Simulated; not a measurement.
# SmPt3 (Pm-3m): reference runs, part 2 of 2

## 3. Single point, PBE, collinear spin, ferromagnetic start (atoms moved at random, drawn with an rms of 0.05 Å)

Contents of input.yaml:

```yaml
crystal:
  lattice:
    - [4.0633, 0.0, 0.0]
    - [0.0, 4.0633, 0.0]
    - [0.0, 0.0, 4.0633]
  atoms:
    - { symbol: Pt, position: [0.485094, 0.493521, 0.007948] }
    - { symbol: Pt, position: [0.498079, -0.015197, 0.512739] }
    - { symbol: Pt, position: [-0.014209, 0.495844, 0.496142] }
    - { symbol: Sm, position: [0.004767, 0.000492, 0.000121], spin: 5.0 }
hamiltonian:
  xc: pbe
  pseudopotentials: { kind: paw }
magnetization:
  spin_polarized: true
kpoints:
  mp_grid: { grid: [7, 7, 7] }
scf:
  occupations: { method: fermi_dirac, width: 0.05 }
output:
  forces: true
  stress: true
  eigenvalues: true
  write_density: true
  write_potential: true
  elf: true
  volumetric_format: npy
```

Potentials or basis: built-in PAW.

The run is started by

```console
> dft run input.yaml --threads 2 --pin off --max-ram 5120MiB --backend cpu --events-out ev --progress --plain --runs-dir out
```

Output:

```text
Warning: where an SCF of this run starts from atoms to list the orders of its open shells, Sm (site 3, from 0) starts with 5.22 μB on its 4f shell, in the place of the 5.00 μB that the deck gives it: an open f shell starts with all that it can hold by Hund's first rule. To start from spheres of the given moment, type scf.initial_density.shell_occupations: []
Warning: RAYON_NUM_THREADS=2 ignored (pool sized by the plan → 2); use --threads N
Engine: dft, x86_64-unknown-linux-gnu
Pseudopotentials: kind: paw
Pseudopotential: Pt, paw, valence charge 18, recommended cutoff 420 eV (normal), Pt.paw
Pseudopotential: Sm, paw, valence charge 16, recommended cutoff 420 eV (normal), Sm.paw
Functional definition: PBE
  parameter kappa = 0.804
  parameter beta = 0.06672455060314922
  exchange = pbe_x(kappa = kappa, mu = beta*pi^2/3)
  correlation = pbe_c(beta = beta)
Crystal: 4 atoms, lattice volume = 67.087 Å³
Basis set: ecut = 420 eV, 1357 PW (Γ), exchange–correlation on 60×60×60 points (8 copies of the dense FFT grid, shifted against one another)
Bands: 45, of which v1, the nominal top of the filled ones, is band 35 counted from 1 (34 counted from 0)
Symmetry: 1 space group operations
Space group: P1 (ITA 1), of the structure as read, at distance tolerance 4.1e-5 Å
Magnetic group: BNS 1.1 (UNI 1), of the structure as read, at distance tolerance 4.1e-5 Å
k-points: 172 of 343 (time reversal used)
Non-local potential: Pt, projectors of the file, l = 0: 3, l = 1: 2, l = 2: 2, l = 3: 1
Non-local potential: Sm, projectors of the file, l = 0: 3, l = 1: 2, l = 2: 2, l = 3: 3
PAW form: soft (Blöchl's): semilocal exchange-correlation on the pseudo side does not see the compensation charge
PAW one-centre angular grid: Pt, 590 points (default); XC on 64 Gauss nodes
PAW one-centre angular grid: Sm, 590 points (default); XC on 64 Gauss nodes
Initial density: superposition of atomic densities (chi_scale 0.1, normalization cell, long waves kept (reshape's long-wave potential 0.00 eV rms))
[... 50 lines left out ...]
Absolute magnetization: 5.6346 μB (∫|ρ↑−ρ↓|, with the PAW one-centre terms)
Spin contamination: 0.3032 ħ² per cell (⟨S²⟩ above its minimum at these occupations)
Per-site moments (μB) at R_I (Å): [(-0.12057211689721617, 1.1537842468090873), (-0.12064487693955671, 1.1578755080056757), (-0.12106334935515235, 1.1578755080056757), (5.123584260389373, 1.1537842468090873)]
Free energy (F): -45816.067198 eV
Harris-Foulkes:  -45816.067198 eV  (|F-HF|=1.23e-9)
Internal energy: -45815.983362 eV  (E = F + TS)
E sigma→0 (E₀):  -45816.025280 eV
Entropy (-TS):   -0.083837 eV (-20.959 meV/atom)
Fermi energy:    21.455699 eV
--- Per-component energies (eV) ---
  E_band       = -319.934548
  E_kinetic    = 2271.378097
  E_local      = -5724.163485  (includes V_loc(G=0)·N_el)
  E_nonlocal   = 979.155848
  E_hartree    = 2169.319966
  E_xc         = -972.244071
  E_vxc        = -1114.913897  (∫ρ·V_xc dr)
  E_paw        = -34578.327267  (= ΣΔE_a)
  E_vpaw       = -1070.031226  (= ΣTr[D̂ρ^β])
  E_aug_tail   = 0.000618  (compensation charges beyond the density's cutoff)
  E_ewald      = -9961.103067
  E_smearing   = -0.083837  (= −TS)
  E_closure    = 0.000000  (closes the sum)
  Σ components = -45816.067198   (vs F -45816.067198, Δ=0.00e0)
--- Forces (eV/Å), atoms counted from 1 ---
  atom   1  Pt     0.50460399     0.04191528    -0.09741465
  atom   2  Pt    -0.02450693     0.30557963    -0.39355663
  atom   3  Pt     0.15951653    -0.07385206     0.29307404
  atom   4  Sm    -0.63961490    -0.27364319     0.19789732
  max |Σ_I F_I| component: 1.30e-6 eV/Å
--- Stress (GPa, compression-positive) ---
       14.488857      -0.077424      -0.118136
       -0.077527      14.440633       0.071877
       -0.118028       0.071932      14.135135
  P = ⅓ Tr σ = 14.3549 GPa (143.549 kbar)
--- Band table (eV; the first three rows and the last of 344) ---
  k-point 0 ↑: bands = ["-76.5697", "-76.5508", "-76.5474", "-30.9130", "-30.9096", "-30.9068", "-30.7831", "-30.7789", "-30.7766", "-30.6894", "-30.6888", "-30.6877", "-17.9458", "2.4801", "2.4828", "2.4885", "13.1744", "15.4899", "15.4940", "15.9475", "16.0212", "16.0278", "16.0334", "18.7452", "18.7528", "18.7698", "20.3962", "20.4148", "20.7019", "20.7578", "20.7612", "20.7766", "21.2413", "21.2515", "21.2564", "21.3352", "21.8289", "21.8426", "21.8477", "24.8289", "24.9398", "24.9680", "25.6673", "25.7912", "28.9705"]
  k-point 1 ↑: bands = ["-76.5688", "-76.5518", "-76.5474", "-30.9068", "-30.9016", "-30.8985", "-30.7855", "-30.7811", "-30.7765", "-30.7009", "-30.6928", "-30.6919", "-17.9417", "2.4105", "2.4699", "2.4737", "13.4679", "15.6765", "15.6954", "16.0991", "16.1183", "16.2117", "16.2225", "18.5943", "18.8532", "18.8600", "20.2117", "20.3208", "20.6489", "20.6895", "20.7370", "20.7684", "21.0404", "21.1322", "21.2603", "21.3615", "21.4062", "21.4717", "21.8417", "23.2363", "24.9979", "25.0915", "25.6605", "26.6457", "28.6207"]
  k-point 2 ↑: bands = ["-76.5662", "-76.5544", "-76.5473", "-30.8909", "-30.8851", "-30.8707", "-30.7927", "-30.7879", "-30.7769", "-30.7318", "-30.7023", "-30.7013", "-17.9325", "2.2459", "2.4466", "2.4504", "14.2626", "16.0885", "16.2548", "16.3425", "16.5670", "16.7354", "16.7471", "18.2140", "19.0606", "19.0772", "19.7088", "19.8462", "19.8748", "20.0187", "20.4361", "20.6883", "20.7917", "20.9543", "20.9851", "21.3847", "21.4028", "21.4362", "21.6681", "21.8405", "24.5965", "24.6281", "25.3533", "26.7885", "28.4009"]
  k-point 171 ↓: bands = ["-76.6301", "-76.6207", "-76.6174", "-30.9769", "-30.9315", "-30.9255", "-30.9109", "-30.8797", "-30.8442", "-30.8279", "-30.7998", "-30.7896", "-15.6086", "3.7437", "4.0128", "4.0778", "15.5573", "16.5946", "16.8877", "16.9998", "17.1941", "17.5399", "17.5926", "18.2478", "18.3345", "18.5515", "18.9797", "19.2640", "19.3737", "19.6223", "20.0441", "20.2851", "21.1987", "23.9518", "24.3116", "24.4011", "24.4459", "24.5694", "24.8893", "24.9327", "24.9499", "24.9918", "25.1338", "26.9873", "27.8074"]
```

rho_z.tsv:

```text
# z_ang	rho[e/angstrom^3]	rho_spin[e/angstrom^3]
# format = dft-planar-average/11
# lattice	4.063300000	0.000000000	0.000000000
# lattice	0.000000000	4.063300000	0.000000000
# lattice	0.000000000	0.000000000	4.063300000
# sites	4
# site	78	1.971082450	2.005323879	0.032295108
# site	78	2.023844401	-0.061749970	2.083412379
# site	78	-0.057735430	2.014762925	2.015973789
# site	62	0.019369751	0.001999144	0.000491659
0.000000	1.756491e0	3.987587e-1
0.135443	1.698773e0	3.621106e-1
0.270887	1.499175e0	2.696016e-1
0.406330	1.211077e0	1.632026e-1
0.541773	9.054083e-1	8.130414e-2
0.677217	6.459043e-1	3.604076e-2
[... 22 lines left out ...]
3.792413	1.427597e0	2.691265e-1
3.927857	1.656875e0	3.618064e-1
```

It took 3 min on 2 threads of AMD EPYC 7B13 (Zen 3), shared host; peak memory 1.2 GiB.

What came out:

```yaml
Free_energy: -45816.0672 eV
Pressure: 14.4 GPa
Band_gap_on_the_k_mesh: none (metal or under the smearing width)
Net_moment: 4.88 μB per cell
Absolute_moment: 5.63 μB per cell
Site_moments: Pt -0.12; Sm +5.12 μB
```

Levels at points of the mesh, in eV from the Fermi level:
Spin up:
```
           k point  band 33  band 34  band 35  band 36  band 37  band 38  band 39  band 40  band 41  band 42
(0.00, 0.00, 0.00)    -0.21    -0.20    -0.20    -0.12     0.37     0.39     0.39     3.37     3.48     3.51
```
Spin down:
| k point | band 31 | band 32 | band 33 | band 34 | band 35 | band 36 |
| --- | --- | --- | --- | --- | --- | --- |
| (0.00, 0.00, 0.00) | 0.29 | 0.29 | 2.53 | 2.54 | 2.55 | 2.82 |

Caveat: the magnetic or orbital state may not be the lowest; without U or exact exchange the f levels are misplaced, which can shift volumes.
